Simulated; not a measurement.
# WS2: energies, forces and stress near the listed structure

How do energy, forces, pressure and gap of WS2 change under swapped elements? Each case is one self-consistent run.

The COD entry's cell or inner coordinates are ideal or old and differ from later refinements, so a difference from it is no clean test against experiment.

Computed with an electronic-structure code (DFT PBE, scalar-relativistic, plane waves, PAW, unless a step's input says otherwise).

## 1. The starting structure

The structure is hexagonal, space group P6_3/mmc (No. 194). Conventional cell: a = 3.180 Å, b = 3.180 Å, c = 12.500 Å, α = 90.00°, β = 90.00°, γ = 120.00°. W (site symmetry -6m2) has 6 S at 2.45 Å as nearest neighbours. Around S (site symmetry 3m) lie 3 W at 2.45 Å.

Coordinates:

```
W S
1.0
     3.18000    0.00000    0.00000
    -1.59000    2.75396    0.00000
     0.00000    0.00000   12.50000
W S
2 4
Direct
  0.33333 0.66667 0.25000
  0.66667 0.33333 0.75000
  0.33333 0.66667 0.62000
  0.66667 0.33333 0.12000
  0.33333 0.66667 0.88000
  0.66667 0.33333 0.38000
```

The structure comes from the Crystallography Open Database.

## 2. One element swapped, cell strained: W → Au, first probe

Against the listed cell: Au takes all sites of W, and lengths are scaled by 0.958 as a first guess of the size; strain xx, yy, zz, yz, xz, xy = +3.1, +3.1, +0.1, +0.0, +0.0, +0.0 %; atoms moved by 0.06 Å root mean square, at most 0.07 Å.

Contents of input.yaml:

```yaml
crystal:
  lattice:
    - [3.1424922826, 0.0, 0.0]
    - [-1.5712461413, 2.7214781479, 0.0]
    - [0.0, 0.0, 11.993291129]
  atoms:
    - { symbol: Au, position: [0.3333333333, 0.6666666667, 0.25] }
    - { symbol: Au, position: [0.6666666667, 0.3333333333, 0.75] }
    - { symbol: S, position: [0.3333333333, 0.6666666667, 0.6141212246] }
    - { symbol: S, position: [0.6666666667, 0.3333333333, 0.1141212246] }
    - { symbol: S, position: [0.3333333333, 0.6666666667, 0.8858787754] }
    - { symbol: S, position: [0.6666666667, 0.3333333333, 0.3858787754] }
basis:
  ecutwfc: 420
kpoints:
  mp_grid: { grid: [6, 6, 2] }
hamiltonian:
  xc: pbe
scf:
  occupations: { method: gaussian, width: 0.1 }
output:
  forces: true
  stress: true
  eigenvalues: true
```

The log of the run, shortened:

```text
[...]
SCF converged after 7 iterations
Free energy (F): -29901.851004 eV
[...]
E sigma→0 (E₀):  -29901.837509 eV
Entropy (-TS):   -0.026990 eV (-4.498 meV/atom)
Fermi energy:    12.411790 eV
[...]
--- Forces (eV/Å), atoms counted from 1 ---
  atom   1  Au    -0.00000000     0.00000000     0.00000000
  atom   2  Au     0.00000000     0.00000000     0.00000000
  atom   3  S     -0.00000000    -0.00000000    -1.41484986
  atom   4  S     -0.00000000     0.00000000    -1.41484986
  atom   5  S      0.00000000    -0.00000000     1.41484986
  atom   6  S     -0.00000000     0.00000000     1.41484986
[...]
--- Stress (GPa, compression-positive) ---
       23.003638       0.000000       0.000000
       -0.000000      23.003638       0.000000
        0.000000       0.000000      18.544197
  P = ⅓ Tr σ = 21.5172 GPa (215.172 kbar)
--- Band table (eV; the first three rows and the last of 14) ---
[...]
```

Run time: 2.3 s. Hardware: 1 thread of an x86-64 CPU, shared host; peak memory 0.43 GiB.

## 3. Substitution of an element, cell strained: W → Au

input.yaml: that of step 2 with these lines changed.

```diff
@@ -15,3 +15,3 @@
 kpoints:
-  mp_grid: { grid: [6, 6, 2] }
+  mp_grid: { grid: [15, 15, 4] }
 hamiltonian:
```

The log of the run, shortened:

```text
Warning: RAYON_NUM_THREADS=1 ignored (pool sized by the plan → 1); use --threads N
[...]
Pseudopotentials: kind: paw
Pseudopotential: Au, paw, valence charge 19, recommended cutoff 420 eV (normal), Au.paw
Pseudopotential: S, paw, valence charge 6, recommended cutoff 420 eV (normal), S.paw
Functional definition: PBE
[...]
Crystal: 6 atoms, lattice volume = 102.569 Å³
Basis set: ecut = 420 eV, 1985 PW (Γ), exchange–correlation on 48×48×162 points (8 copies of the dense FFT grid, shifted against one another)
Bands: 38, of which v1, the nominal top of the filled ones, is band 31 counted from 1 (30 counted from 0)
Symmetry: 24 space group operations
Space group: P63/mmc (ITA 194), of the structure as read, at distance tolerance 4.7e-5 Å
k-points: 81 of 900
[...]
SCF iter   1: F=—  HF=-29901.842479 eV  |F-HF|=—  |Δ(HF+E_count)|=         —  Δρ=3.19e-3  dr2=7.07e-3  ethr=1.77e-3  ⟨swp⟩=7.1  Hψ=13478  notcnv=0
[...]
SCF iter   7: F=-29901.846609 eV  HF=-29901.846609 eV  |F-HF|=1.67e-8  |Δ(HF+E_count)|=   3.95e-8  Δρ=3.82e-6  dr2=3.69e-8  ethr=1.61e-10  ⟨swp⟩=8.9  Hψ=12488  notcnv=0
[...]
SCF converged after 7 iterations
Free energy (F): -29901.846609 eV
[...]
E sigma→0 (E₀):  -29901.833810 eV
Entropy (-TS):   -0.025598 eV (-4.266 meV/atom)
Fermi energy:    12.436671 eV
[...]
--- Forces (eV/Å), atoms counted from 1 ---
  atom   1  Au     0.00000000    -0.00000000     0.00000000
  atom   2  Au    -0.00000000     0.00000000     0.00000000
  atom   3  S     -0.00000000     0.00000000    -1.34458000
  atom   4  S      0.00000000    -0.00000000    -1.34458000
  atom   5  S      0.00000000     0.00000000     1.34458000
  atom   6  S      0.00000000    -0.00000000     1.34458000
[...]
--- Stress (GPa, compression-positive) ---
       23.103084       0.000000       0.000000
        0.000000      23.103084       0.000000
        0.000000       0.000000      18.371583
  P = ⅓ Tr σ = 21.5259 GPa (215.259 kbar)
--- Band table (eV; the first three rows and the last of 81) ---
[...]
```

Wall time 9.9 s (1 thread of an x86-64 CPU, shared host); peak memory 0.56 GiB.

## 4. Summary of results

| step | case | energy (meV/atom) | pressure (GPa) | largest force (eV/Å) | gap on the mesh (eV) |
| --- | --- | --- | --- | --- | --- |
|  | listed cell, run earlier | 0 | -3.7 | 1.06 | 0.99 |
| 3 | substitution of an element, cell strained: W → Au | n/a | 21.5 | 1.34 | 0.00 |

Energies are counted from the listed cell, with the smearing taken to zero. Other atoms or functionals have another zero of energy (n/a). A gap of 0.00 means none on the mesh at this level.

In words: The listed cell carries -3.7 GPa and forces up to 1.06 eV/Å at this level, so it is not this functional's equilibrium. The runs treat Au without spin-orbit coupling.

The gaps are Kohn-Sham values of a semilocal functional, not quasiparticle or optical gaps. Such gaps usually fall short of the measured ones.
